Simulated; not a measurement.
# C6H19HfN3O: one molecule under many settings, part 2 of 2

Gaussian basis; the settings change from run to run.

## (7) BHLYP/def2-TZVPP

This run has unrestricted orbitals, coordinates scaled by 0.96, a grid of angular degree 11, D4 dispersion.

Input file in.yaml:

```yaml
crystal:
  periodic: [false, false, false]
  atoms:
    - {symbol: C, position_ang: [-2.869060, -0.615791, -0.522961]}
    - {symbol: N, position_ang: [-1.549196, -0.957285, -0.277061]}
    - {symbol: C, position_ang: [-1.419787, -2.269666, 0.137863]}
    - {symbol: Hf, position_ang: [-0.135036, 0.362129, -0.620266]}
    - {symbol: O, position_ang: [-0.448459, 1.293627, -2.215705]}
    - {symbol: N, position_ang: [-0.072059, 1.512730, 0.970378]}
    - {symbol: C, position_ang: [-0.791714, 1.461712, 2.148473]}
    - {symbol: C, position_ang: [0.799752, 2.589131, 0.933862]}
    - {symbol: N, position_ang: [1.583173, -0.594126, -0.681760]}
    - {symbol: C, position_ang: [2.006922, -1.186274, -1.860515]}
    - {symbol: C, position_ang: [2.509232, -0.739852, 0.334603]}
    - {symbol: H, position_ang: [-3.465433, -0.701808, 0.345216]}
    - {symbol: H, position_ang: [-2.947081, 0.378987, -0.856928]}
    - {symbol: H, position_ang: [-3.305247, -1.228257, -1.265475]}
    - {symbol: H, position_ang: [-0.411418, -2.508491, 0.298889]}
    - {symbol: H, position_ang: [-1.942139, -2.447280, 1.039413]}
    - {symbol: H, position_ang: [-1.801235, -2.947768, -0.577946]}
    - {symbol: H, position_ang: [-0.593267, 1.984104, -2.794603]}
    - {symbol: H, position_ang: [-0.158003, 1.365691, 2.989177]}
    - {symbol: H, position_ang: [-1.444658, 0.641619, 2.144054]}
    - {symbol: H, position_ang: [-1.367833, 2.335707, 2.296693]}
    - {symbol: H, position_ang: [1.337580, 2.611680, 0.028032]}
    - {symbol: H, position_ang: [1.512803, 2.545234, 1.712706]}
    - {symbol: H, position_ang: [0.296049, 3.514112, 1.019617]}
    - {symbol: H, position_ang: [1.303042, -1.045610, -2.629135]}
    - {symbol: H, position_ang: [2.147202, -2.227684, -1.748897]}
    - {symbol: H, position_ang: [2.922964, -0.781677, -2.198544]}
    - {symbol: H, position_ang: [3.445517, -0.321867, 0.076319]}
    - {symbol: H, position_ang: [2.680465, -1.757211, 0.565202]}
    - {symbol: H, position_ang: [2.176935, -0.265805, 1.209299]}
basis:
  gaussian: {orbitals: def2-TZVPP, final_grid: {core_spheres: 5, valence_spheres: 4, degree: 11}}
magnetization: {spin_polarized: true, initial_magnetization: 0}
hamiltonian: {xc: {name: BHLYP}, dispersion: d4}
output: {forces: true}
```

Run with:

```bash
dft run in.yaml --threads 11 --pin off --events-out ev --progress --plain --max-ram 166912MiB --backend cuda --devices 0, --max-vram 75GiB
```

What it wrote (excerpt; [...] marks lines left out):

```text
Functional definition: BHLYP
  name "BHLYP"
  cite "Becke, J. Chem. Phys. 98, 1372 (1993) doi:10.1063/1.464304"
  cite "Becke, Phys. Rev. A 38, 3098 (1988) doi:10.1103/PhysRevA.38.3098"
  cite "Lee, Yang & Parr, Phys. Rev. B 37, 785 (1988) doi:10.1103/PhysRevB.37.785"
[...]
3582 factors; their error is unknown
[...]
mean field -14353.10526905 eV, -527.4668897536 hartree, gradient 3.4e-5 eV, S^2 0.000000; 0 other end points of the search recorded, 0 dependent functions left out
[...]
reference -14353.10543644 eV, -527.4668959050 hartree; 48, 48 occupied and 584, 584 virtual orbitals, 3582 factors
Total energy: -14354.03407069 eV, -527.5010225841 hartree
Atom 0 at    -2.869060    -0.615791    -0.522961 Å, force    -0.664796     0.343426    -0.164526 eV/Å
Atom 1 at    -1.549196    -0.957285    -0.277061 Å, force     0.299290    -0.020262     0.047632 eV/Å
[...]
Atom 20 at    -1.367833     2.335707     2.296693 Å, force    -0.814890     1.103282     0.274439 eV/Å
Atom 21 at     1.337580     2.611680     0.028032 Å, force     0.848116     0.091601    -1.174368 eV/Å
Atom 22 at     1.512803     2.545234     1.712706 Å, force     0.952719     0.060638     1.029159 eV/Å
Atom 23 at     0.296049     3.514112     1.019617 Å, force    -0.553750     1.247634     0.087220 eV/Å
Atom 24 at     1.303042    -1.045610    -2.629135 Å, force    -0.873803     0.195749    -0.962067 eV/Å
Atom 25 at     2.147202    -2.227684    -1.748897 Å, force     0.215148    -1.324894     0.050705 eV/Å
Atom 26 at     2.922964    -0.781677    -2.198544 Å, force     1.211601     0.484780    -0.529188 eV/Å
Atom 27 at     3.445517    -0.321867     0.076319 Å, force     1.223465     0.527967    -0.283814 eV/Å
Atom 28 at     2.680465    -1.757211     0.565202 Å, force     0.296636    -1.279432     0.366596 eV/Å
Atom 29 at     2.176935    -0.265805     1.209299 Å, force    -0.299345     0.607068     1.247986 eV/Å
Dipole moment:    -0.019546     0.165806    -0.051293 e Å
```

Wall time 3.8 s (1 × H100 with 11 threads of AMD EPYC 7R13, shared host); peak host memory 1.5 GiB.

Largest force 1.902 eV/Å, dipole 0.84 D, ⟨S²⟩ 0.000.

## (8) CAM-B3LYP/ANO-RCC-VTZP

Options: D3(BJ) dispersion.

Input file in.yaml:

```yaml
crystal:
  periodic: [false, false, false]
  atoms:
    - {symbol: C, position_ang: [-2.988604, -0.641449, -0.544751]}
    - {symbol: N, position_ang: [-1.613746, -0.997171, -0.288605]}
    - {symbol: C, position_ang: [-1.478945, -2.364236, 0.143608]}
    - {symbol: Hf, position_ang: [-0.140662, 0.377217, -0.646110]}
    - {symbol: O, position_ang: [-0.467145, 1.347528, -2.308026]}
    - {symbol: N, position_ang: [-0.075062, 1.575760, 1.010811]}
    - {symbol: C, position_ang: [-0.824702, 1.522617, 2.237993]}
    - {symbol: C, position_ang: [0.833075, 2.697012, 0.972773]}
    - {symbol: N, position_ang: [1.649139, -0.618881, -0.710167]}
    - {symbol: C, position_ang: [2.090544, -1.235702, -1.938037]}
    - {symbol: C, position_ang: [2.613784, -0.770679, 0.348545]}
    - {symbol: H, position_ang: [-3.609826, -0.731050, 0.359600]}
    - {symbol: H, position_ang: [-3.069876, 0.394778, -0.892633]}
    - {symbol: H, position_ang: [-3.442966, -1.279435, -1.318203]}
    - {symbol: H, position_ang: [-0.428560, -2.613012, 0.311343]}
    - {symbol: H, position_ang: [-2.023061, -2.549250, 1.082721]}
    - {symbol: H, position_ang: [-1.876286, -3.070591, -0.602027]}
    - {symbol: H, position_ang: [-0.617987, 2.066775, -2.911045]}
    - {symbol: H, position_ang: [-0.164587, 1.422595, 3.113726]}
    - {symbol: H, position_ang: [-1.504852, 0.668353, 2.233390]}
    - {symbol: H, position_ang: [-1.424826, 2.433028, 2.392388]}
    - {symbol: H, position_ang: [1.393312, 2.720500, 0.029200]}
    - {symbol: H, position_ang: [1.575837, 2.651285, 1.784069]}
    - {symbol: H, position_ang: [0.308384, 3.660533, 1.062101]}
    - {symbol: H, position_ang: [1.357335, -1.089177, -2.738682]}
    - {symbol: H, position_ang: [2.236669, -2.320504, -1.821768]}
    - {symbol: H, position_ang: [3.044754, -0.814247, -2.290150]}
    - {symbol: H, position_ang: [3.589080, -0.335278, 0.079499]}
    - {symbol: H, position_ang: [2.792151, -1.830428, 0.588752]}
    - {symbol: H, position_ang: [2.267640, -0.276880, 1.259687]}
basis:
  gaussian: {orbitals: ANO-RCC-VTZP}
hamiltonian: {xc: {name: CAM-B3LYP}, dispersion: d3bj}
output: {forces: true}
```

The command is unchanged.

What it wrote (excerpt; [...] marks lines left out):

```text
Functional definition: CAM-B3LYP
  name "CAM-B3LYP"
  cite "Yanai, Tew & Handy, Chem. Phys. Lett. 393, 51 (2004) doi:10.1016/j.cplett.2004.06.011"
  cite "Iikura, Tsuneda, Yanai & Hirao, J. Chem. Phys. 115, 3540 (2001) doi:10.1063/1.1383587"
  cite "Becke, Phys. Rev. A 38, 3098 (1988) doi:10.1103/PhysRevA.38.3098"
  cite "Lee, Yang & Parr, Phys. Rev. B 37, 785 (1988) doi:10.1103/PhysRevB.37.785"
  cite "Vosko, Wilk & Nusair, Can. J. Phys. 58, 1200 (1980) doi:10.1139/p80-159"
[...]
  # Exact exchange under (alpha + beta erf(omega r))/r, Becke's under what is left of 1/r.
[...]
4508 factors; their error is unknown
1217 factors; integrals over basis functions are off by at most 9.4e-6 eV
[...]
mean field -423435.99604129 eV, -15560.9858392906 hartree, gradient 4.9e-5 eV, S^2 0.000000; 0 other end points of the search recorded, 0 dependent functions left out
[...]
Atom 20 at    -1.424826     2.433028     2.392388 Å, force     0.070345    -0.100137    -0.029619 eV/Å
Atom 21 at     1.393312     2.720500     0.029200 Å, force    -0.064391     0.003709     0.116471 eV/Å
Atom 22 at     1.575837     2.651285     1.784069 Å, force    -0.089360    -0.002591    -0.086868 eV/Å
Atom 23 at     0.308384     3.660533     1.062101 Å, force     0.049542    -0.115457    -0.009260 eV/Å
Atom 24 at     1.357335    -1.089177    -2.738682 Å, force     0.088322    -0.021021     0.089761 eV/Å
Atom 25 at     2.236669    -2.320504    -1.821768 Å, force    -0.018896     0.121957    -0.004180 eV/Å
Atom 26 at     3.044754    -0.814247    -2.290150 Å, force    -0.108506    -0.039370     0.049062 eV/Å
Atom 27 at     3.589080    -0.335278     0.079499 Å, force    -0.115864    -0.044674     0.019422 eV/Å
Atom 28 at     2.792151    -1.830428     0.588752 Å, force    -0.028409     0.115555    -0.033408 eV/Å
Atom 29 at     2.267640    -0.276880     1.259687 Å, force     0.047106    -0.060910    -0.104105 eV/Å
Dipole moment:    -0.011316     0.136285    -0.010037 e Å
```

Wall time 22 s (1 × H100 with 11 threads of AMD EPYC 7R13, shared host); peak host memory 3.5 GiB.

Largest force 0.485 eV/Å, dipole 0.66 D.

## (9) wPBEh/def2-SVP

Set apart from the defaults: relativity set to scalar.

in.yaml: that of step 8 with these lines changed.

```diff
@@ -34,4 +34,4 @@
 basis:
-  gaussian: {orbitals: ANO-RCC-VTZP}
-hamiltonian: {xc: {name: CAM-B3LYP}, dispersion: d3bj}
+  gaussian: {orbitals: def2-SVP}
+hamiltonian: {xc: {name: wPBEh}, pseudopotentials: {relativity: scalar}}
 output: {forces: true}
```

Run with:

```bash
dft run in.yaml --threads 11 --pin off --events-out ev --progress --plain --max-ram 166912MiB --backend cpu
```

What it wrote (excerpt; [...] marks lines left out):

```text
Functional definition: wPBEh
  name "wPBEh"
  cite "Heyd, Scuseria & Ernzerhof, J. Chem. Phys. 118, 8207 (2003) doi:10.1063/1.1564060"
  cite "Krukau, Vydrov, Izmaylov & Scuseria, J. Chem. Phys. 125, 224106 (2006) doi:10.1063/1.2404663"
  cite "Heyd & Scuseria, J. Chem. Phys. 120, 7274 (2004) doi:10.1063/1.1668634"
  cite "Ernzerhof & Perdew, J. Chem. Phys. 109, 3313 (1998) doi:10.1063/1.476928"
  cite "Perdew, Burke & Ernzerhof, Phys. Rev. Lett. 77, 3865 (1996) doi:10.1103/PhysRevLett.77.3865"
  parent pbe
[...]
2743 factors; integrals over basis functions are off by at most 1.5e-3 eV
207 factors; integrals over basis functions are off by at most 2.2e-7 eV
[...]
mean field -14341.28295567 eV, -527.0324277502 hartree, gradient 1.7e-5 eV, S^2 0.000000; 0 other end points of the search recorded, 0 dependent functions left out
[...]
Atom 20 at    -1.424826     2.433028     2.392388 Å, force    -0.162772     0.217913     0.063714 eV/Å
Atom 21 at     1.393312     2.720500     0.029200 Å, force     0.159265     0.021779    -0.232760 eV/Å
Atom 22 at     1.575837     2.651285     1.784069 Å, force     0.202844     0.017175     0.191687 eV/Å
Atom 23 at     0.308384     3.660533     1.062101 Å, force    -0.105265     0.262452     0.020507 eV/Å
Atom 24 at     1.357335    -1.089177    -2.738682 Å, force    -0.188344     0.016021    -0.216531 eV/Å
Atom 25 at     2.236669    -2.320504    -1.821768 Å, force     0.045706    -0.276111    -0.004318 eV/Å
Atom 26 at     3.044754    -0.814247    -2.290150 Å, force     0.243014     0.089718    -0.113246 eV/Å
Atom 27 at     3.589080    -0.335278     0.079499 Å, force     0.258015     0.103520    -0.041852 eV/Å
Atom 28 at     2.792151    -1.830428     0.588752 Å, force     0.065652    -0.258201     0.083566 eV/Å
Atom 29 at     2.267640    -0.276880     1.259687 Å, force    -0.073683     0.127320     0.255604 eV/Å
Dipole moment:    -0.016090     0.144240    -0.019304 e Å
```

Wall time 4.6 s (11 threads of AMD EPYC 7R13, shared host); peak memory 1.3 GiB.

Largest force 0.326 eV/Å, dipole 0.70 D.

## (10) PBEsol/def2-mTZVP

Set apart from the defaults: unrestricted orbitals, D3(BJ) with three-body dispersion.

in.yaml: that of step 9 with these lines changed.

```diff
@@ -34,4 +34,5 @@
 basis:
-  gaussian: {orbitals: def2-SVP}
-hamiltonian: {xc: {name: wPBEh}, pseudopotentials: {relativity: scalar}}
+  gaussian: {orbitals: def2-mTZVP}
+magnetization: {spin_polarized: true, initial_magnetization: 0}
+hamiltonian: {xc: {name: PBEsol}, dispersion: d3bjatm}
 output: {forces: true}
```

Run with:

```bash
dft run in.yaml --threads 11 --pin off --events-out ev --progress --plain --max-ram 166912MiB --backend cuda --devices 0, --max-vram 75GiB
```

What it wrote (excerpt; [...] marks lines left out):

```text
Functional definition: PBEsol
  name "PBEsol"
  cite "Perdew et al., Phys. Rev. Lett. 100, 136406 (2008) doi:10.1103/PhysRevLett.100.136406"
  cite "Perdew, Burke & Ernzerhof, Phys. Rev. Lett. 77, 3865 (1996) doi:10.1103/PhysRevLett.77.3865"
  parent pbesol
[...]
2834 factors; their error is unknown
[...]
mean field -14291.81250668 eV, -525.2144222821 hartree, gradient 9.0e-6 eV, S^2 0.000000; 0 other end points of the search recorded, 0 dependent functions left out
[...]
reference -14291.81258271 eV, -525.2144250759 hartree; 48, 48 occupied and 240, 240 virtual orbitals, 2834 factors
Total energy: -14292.18721076 eV, -525.2281924029 hartree
Atom 0 at    -2.988604    -0.641449    -0.544751 Å, force     0.226758    -0.020395     0.017013 eV/Å
Atom 1 at    -1.613746    -0.997171    -0.288605 Å, force     0.062575     0.037222     0.058383 eV/Å
[...]
Atom 20 at    -1.424826     2.433028     2.392388 Å, force    -0.193774     0.296070     0.057124 eV/Å
Atom 21 at     1.393312     2.720500     0.029200 Å, force     0.177374     0.013050    -0.287916 eV/Å
Atom 22 at     1.575837     2.651285     1.784069 Å, force     0.236979    -0.012358     0.262630 eV/Å
Atom 23 at     0.308384     3.660533     1.062101 Å, force    -0.165561     0.315894     0.034106 eV/Å
Atom 24 at     1.357335    -1.089177    -2.738682 Å, force    -0.221827     0.040853    -0.254511 eV/Å
Atom 25 at     2.236669    -2.320504    -1.821768 Å, force     0.050444    -0.346749     0.035358 eV/Å
Atom 26 at     3.044754    -0.814247    -2.290150 Å, force     0.313920     0.132131    -0.116150 eV/Å
Atom 27 at     3.589080    -0.335278     0.079499 Å, force     0.324357     0.135072    -0.086767 eV/Å
Atom 28 at     2.792151    -1.830428     0.588752 Å, force     0.062024    -0.339127     0.077693 eV/Å
Atom 29 at     2.267640    -0.276880     1.259687 Å, force    -0.115235     0.160774     0.290124 eV/Å
Dipole moment:    -0.014662     0.126455    -0.013250 e Å
```

Run time: 2.4 s. Hardware: 1 × H100 with 11 threads of AMD EPYC 7R13, shared host; peak host memory 0.99 GiB.

Largest force 0.917 eV/Å, dipole 0.61 D, ⟨S²⟩ 0.000.

## (11) All runs side by side

```
                 level  charge  multiplicity              geometry  functions  energy (eV)     time
  wB97X-V/ANO-RCC-VTZP       0             1                scaled        670  -423410.564  2.2 min
       revPBE/def2-SVP       0             1  shaken, point charge        267   -14338.222    2.1 s
    B2GP-PLYP/def2-SVP       0             1                scaled        267   -14326.132     17 s
      r2SCANh/def2-SVP       0             3                shaken        267   -14319.906     17 s
     PBEsol/def2-TZVPP       0             1               relaxed        632   -14293.846    2.6 s
      BHLYP/def2-TZVPP       0             1                scaled        632   -14354.034    3.8 s
CAM-B3LYP/ANO-RCC-VTZP       0             1               relaxed        670  -423436.698     22 s
        wPBEh/def2-SVP       0             1               relaxed        267   -14341.283    4.6 s
     PBEsol/def2-mTZVP       0             1               relaxed        288   -14292.187    2.4 s
```

## (12) Results

This closing draws on all 2 parts.

```
                                         quantity                          value
                                             runs                              9
                                         quickest         revPBE/def2-SVP, 2.1 s
                                          slowest  wB97X-V/ANO-RCC-VTZP, 2.2 min
spread of total energies, same state and geometry                    409144.5 eV
                  dipole, same state and geometry                 0.61 to 0.70 D
```

In words: wB97X-V/ANO-RCC-VTZP took 64 times as long as revPBE/def2-SVP. The jobs differ in tasks and options as well as level. Total energies at one charge and spin differ by 409145 eV between levels, so only differences within one level mean anything. Some of these runs are scalar-relativistic and others not, which shifts the totals of all-electron atoms past neon by eV; core potentials, where a basis has them, take the core out of the total altogether. At the PBE0-D4/def2-TZVP geometry and in the same state, runs without warnings or point charges leave forces up to 0.92 eV/Å (PBEsol/def2-mTZVP), against 2.8 eV/Å where the atoms were moved. At that geometry and state the dipole changes by 14 % between the lowest and highest value.
